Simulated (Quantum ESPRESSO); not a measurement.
Crystal: MoPd.

```
Pd Mo
1.0
     1.38767    0.80117    4.64477
    -1.38767    0.80117    4.64477
     0.00000   -1.60234    4.64477
Pd Mo
1 1
Direct
  0.50000 0.50000 0.50000
  0.00000 0.00000 0.00000
```

The cell comes from a database or a generator and needn't be the stable form of this composition.

```yaml
Program: Quantum ESPRESSO 7.5
Task: single point
Functional: PBE
Potentials_or_basis: SSSP 1.3 efficiency PBE
Cutoff: 816 eV
Density_cutoff: 3265 eV
k_mesh: 11 × 11 × 11
Occupations: fermi-dirac, width 0.05 eV
Spin: no spin polarisation
```

On this cell: pressure -1.6 GPa; largest force under 0.003 eV/Å; band gap on the k mesh none (metal or under the smearing width).

The same run follows on a disturbed copy (atoms moved at random, drawn with an rms of 0.05 Å):

```
Pd Mo
1.0
     1.38767    0.80117    4.64477
    -1.38767    0.80117    4.64477
     0.00000   -1.60234    4.64477
Pd Mo
1 1
Cartesian
  -0.0636 -0.0094 6.9432
  -0.0742 0.0296 0.0153
```

Problem. What changes?

Solution. The energy (extrapolated to zero smearing) moves by +3.1 meV/atom; pressure -1.4 GPa; largest force 0.262 eV/Å; band gap on the k mesh none (metal or under the smearing width).

Forces on the atoms (eV/Å):
```
Pd  -0.015  0.056  0.256
Mo   0.015 -0.056 -0.256
```

Stress tensor (GPa, compression positive):
```
-1.43  0.02 -0.02
 0.02 -1.23  0.17
-0.02  0.17 -1.51
```

Run times: of two timed runs behind this (PBE single point; inputs of 2 atoms), the shorter needed 3.7 min of wall time and the longer 16 min, on one thread of Arm Neoverse V1. Launch command of the longer: `OMP_NUM_THREADS=1 pw.x -in pw.in > pw.out`. The hosts were shared, so the times are rough.
